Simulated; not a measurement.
**Li3ScF6 from LiF and ScF3: reaction energy from a Python script**

Aim: a reaction energy, for Li3ScF6 from LiF and ScF3, run from a script.

A COD entry behind a cell of this session may itself be a prediction, so a difference from it is no test against experiment.

All numbers are computed with an electronic-structure code through its Python package. Level of theory: DFT PBEsol, plane waves, PAW.

### Step 1. Starting point

Li3ScF6 Fm-3m: The structure is cubic, space group Fm-3m (No. 225). The conventional cell has a = 7.944 Å, b = 7.944 Å, c = 7.944 Å, α = 90.00°, β = 90.00°, γ = 90.00°. Li (site symmetry -43m) is surrounded by 12 F at 2.81 Å. Li (site symmetry m-3m) is surrounded by 6 F at 1.97 Å. Sc (site symmetry m-3m) is surrounded by 6 F at 2.00 Å. Only part of the 4 independent sites is listed.

LiF Fm-3m: The structure is cubic, space group Fm-3m (No. 225). The conventional cell has a = 4.028 Å, b = 4.028 Å, c = 4.028 Å, α = 90.00°, β = 90.00°, γ = 90.00°. Around Li (site symmetry m-3m) lie 6 F at 2.01 Å. Around F (site symmetry m-3m) lie 6 Li at 2.01 Å.

ScF3 R-3c: Symmetry: R-3c, No. 167, trigonal system. The conventional cell has a = 5.244 Å, b = 5.244 Å, c = 14.109 Å, α = 90.00°, β = 90.00°, γ = 120.00°. Sc (site symmetry -3) is surrounded by 6 F at 1.99 Å. F (site symmetry 2) is surrounded by 2 Sc at 1.99 Å.

The script holds or builds the structure itself.

### Step 2. Script

run_reaction.py

```python
"""Reaction energy of Li3ScF6 from LiF and ScF3, after relaxing cells and atoms."""

from collections import Counter
import warnings

import dft as az
from ase import Atoms
import numpy as np
from pymatgen.analysis.reaction_calculator import ComputedReaction
from pymatgen.entries.computed_entries import ComputedEntry


def ground_state(name, crystal):
    calc = crystal.calculation()
    calc = calc.functional("pbesol")
    calc = calc.basis(530)
    calc = calc.mixing("anderson")
    calc = calc.scf(tolerance=1e-08, max_iterations=200)
    calc = calc.kpoints(spacing=0.52).occupations("fixed")
    calc = calc.stress()
    calc = calc.relax(force_tolerance=0.03, max_steps=40, cell=True)
    return calc.run()


def counts(outcome):
    return Counter(site.symbol for site in outcome.lattice.sites)


def volume_per_atom(outcome):
    return abs(np.linalg.det(outcome.lattice.cell_ang)) / len(outcome.lattice.sites)

warnings.simplefilter("ignore")

phases = {}
li3scf6_fm_3m = (
    az.Lattice.fcc(7.943798)
    .space_group(225)
    .atom("Li", (0.25, 0.75, 0.75))
    .atom("Li", (0.5, 0.0, 0.0))
    .atom("Sc", (0.0, 0.0, 0.0))
    .atom("F", (0.5, 0.0, 0.752065))
    .primitive()
)
phases["Li3ScF6 Fm-3m"] = li3scf6_fm_3m
atoms = Atoms(
    ["Li", "F"],
    scaled_positions=[
        (0.0, 0.0, 0.0),
        (0.5, 0.5, 0.5),
    ],
    cell=[
        (0.0, 2.014, 2.014),
        (2.014, 0.0, 2.014),
        (2.014, 2.014, 0.0),
    ],
    pbc=True,
)
lif_fm_3m = az.Crystal.from_ase(atoms)
phases["LiF Fm-3m"] = lif_fm_3m
scf3_r_3c = (
    az.Lattice.from_parameters(5.244449, 5.244449, 14.109221, alpha=90, beta=90, gamma=120)
    .space_group(167)
    .atom("Sc", (0.0, 0.0, 0.5))
    .atom("F", (0.935633, 0.268967, 0.416667))
    .primitive()
)
phases["ScF3 R-3c"] = scf3_r_3c

done = {}
for name, crystal in phases.items():
    done[name] = ground_state(name, crystal)
    print(f"{name}: {done[name].report['free_energy_ev']:.4f} eV, {len(done[name].lattice.sites)} atoms")

entry = {name: ComputedEntry(dict(counts(o)), o.report["free_energy_ev"]) for name, o in done.items()}
reaction = ComputedReaction([entry["LiF Fm-3m"], entry["ScF3 R-3c"]], [entry["Li3ScF6 Fm-3m"]])
reaction.normalize_to(entry["Li3ScF6 Fm-3m"].composition.reduced_composition)
print(reaction)
print("energy per formula unit of the product:", round(reaction.calculated_reaction_energy, 4), "eV")
for name, o in done.items():
    print(f"  {name:18s} {volume_per_atom(o):7.3f} A^3/atom")
```

### Step 3. Running it

On the command line:

```console
> python run_reaction.py
```

Standard output:

```text
Li3ScF6 Fm-3m: -7537.5235 eV, 10 atoms
LiF Fm-3m: -1006.5619 eV, 2 atoms
ScF3 R-3c: -9040.4177 eV, 8 atoms
3 LiF + ScF3 -> Li3ScF6
energy per formula unit of the product: 2.3711 eV
  Li3ScF6 Fm-3m       11.965 A^3/atom
  LiF Fm-3m            8.043 A^3/atom
  ScF3 R-3c           16.241 A^3/atom
```

It took 40 s on 1 thread of Arm Neoverse V1, shared host; peak memory 0.62 GiB.

### Step 4. Run by run

The 3 runs, in the order started:

| run | system | space group at the end | energy (eV/atom) | final volume (Å³/atom) | pressure (GPa) | gap on the mesh (eV) | SCF cycles in all | CPU time (s) |
| --- | --- | --- | --- | --- | --- | --- | --- | --- |
| 1 | Li3ScF6 (10 atoms) | Fm-3m | -753.7524 | 11.96 | 0.01 | 6.02 | 34 | 9.2 |
| 2 | LiF (2 atoms) | Fm-3m | -503.2810 | 8.04 | 0.02 | 9.05 | 18 | 1.3 |
| 3 | ScF3 (8 atoms) | R-3c | -1130.0522 | 16.24 | 0.02 | 6.26 | 85 | 26 |

Totals carry meaning only in balanced differences at one level of theory.

### Step 5. Path of the relaxation of run 1

Relaxation path:

| step | E - E(step 1) (eV/cell) | largest force component (eV/Å) | pressure (GPa) | volume (Å³) |
| --- | --- | --- | --- | --- |
| 1 | 0.0000 | 0.2188 | -2.90 | 125.32 |
| 2 | -0.0390 | 0.0019 | -1.19 | 122.39 |
| 3 | -0.0496 | 0.0229 | 0.13 | 119.20 |
| 4 | -0.0498 | 0.0034 | 0.00 | 119.65 |
| 5 | -0.0490 | 0.0036 | 0.01 | 119.65 |

Step 1 is the start. Step 5 repeats the geometry before it on a plane-wave basis chosen anew for that cell, so its energy need not be comparable with the rows above.

Lengths and angles in the start's conventional setting:

|  | before | after | change |
| --- | --- | --- | --- |
| a (Å) | 7.944 | 7.822 | -1.5 % |
| b (Å) | 7.944 | 7.822 | -1.5 % |
| c (Å) | 7.944 | 7.822 | -1.5 % |
| volume (Å³/atom) | 12.53 | 11.96 | -4.5 % |
| shortest distance (Å) | 1.970 | 1.933 | -1.9 % |
| space group (0.01 Å) | Fm-3m | Fm-3m | same |

The run keeps the 48 symmetry operations of the start, so it could not have lowered the symmetry.

### Step 6. How the relaxation of run 3 went

Relaxation path:

```
step  energy from step 1 (eV/cell)  largest force component (eV/Å)  pressure (GPa)  volume (Å³)
   1                        0.0000                          0.1378            4.11       112.02
   2                       -0.0542                          0.0103            1.34       115.46
   3                       -0.0788                          0.0600           -0.35       119.53
   4                       -0.0994                          0.0310           -0.01       122.26
   5                       -0.1145                          0.0189            0.07       125.09
   6                       -0.1167                          0.0298           -1.58       131.16
   7                       -0.1298                          0.0044            0.04       129.42
   8                       -0.1306                          0.0029            0.00       129.73
   9                       -0.1307                          0.0000           -0.27       130.31
  10                       -0.1311                          0.0008            0.01       129.93
  11                       -0.1330                          0.0008            0.02       129.93
```

Step 1 is the start. Step 11 repeats the geometry before it on a plane-wave basis chosen anew for that cell, so its energy need not be comparable with the rows above.

Lengths and angles in the start's conventional setting:

|  | before | after | change |
| --- | --- | --- | --- |
| a (Å) | 5.244 | 5.682 | +8.3 % |
| b (Å) | 5.244 | 5.682 | +8.3 % |
| c (Å) | 14.109 | 13.943 | -1.2 % |
| volume (Å³/atom) | 14.00 | 16.24 | +16.0 % |
| shortest distance (Å) | 1.991 | 2.010 | +1.0 % |
| space group (0.01 Å) | R-3c | R-3c | same |

Forces and stress were held to the start's 12 operations: a distortion of lower symmetry was not tested.

### Step 7. Outcome

| quantity | value |
| --- | --- |
| runs compared | 3 |
| energy against the phases it is made from | +237 meV/atom |

What this shows: Li3ScF6 lies 237 meV/atom above the phases it is made from, so the reaction is uphill at zero temperature. The meshes differ in parity from run to run, so they don't all hold the points where band edges lie, and gaps don't compare. The dearest, run 3 (ScF3 (8 atoms)), took some 20 times as long as run 2 (LiF (2 atoms)). In run 1, over 3 moves the cell shrank by 4.5 % in volume, and the space group stayed Fm-3m. In run 3, the volume grew by 16.0 % over 9 moves, and the space group stayed R-3c. Notes:
- The run is spin-unpolarised.
- The k-point mesh is coarse, and energy and stress weren't tested for convergence.
- The program warned that this SCF threshold is loose for forces or stresses.
- The reactants and the product are the structures named, not necessarily the lowest of each compound, so sign and change of volume hang on that choice. A semilocal functional's error on such energies is often 0.05 to 0.1 eV an atom, and 0.1 to 0.3 eV against gases such as O2 or F2.
- The script silences warnings, which a real study should read. Whether this is the phase that is stable at ambient conditions was not tested.
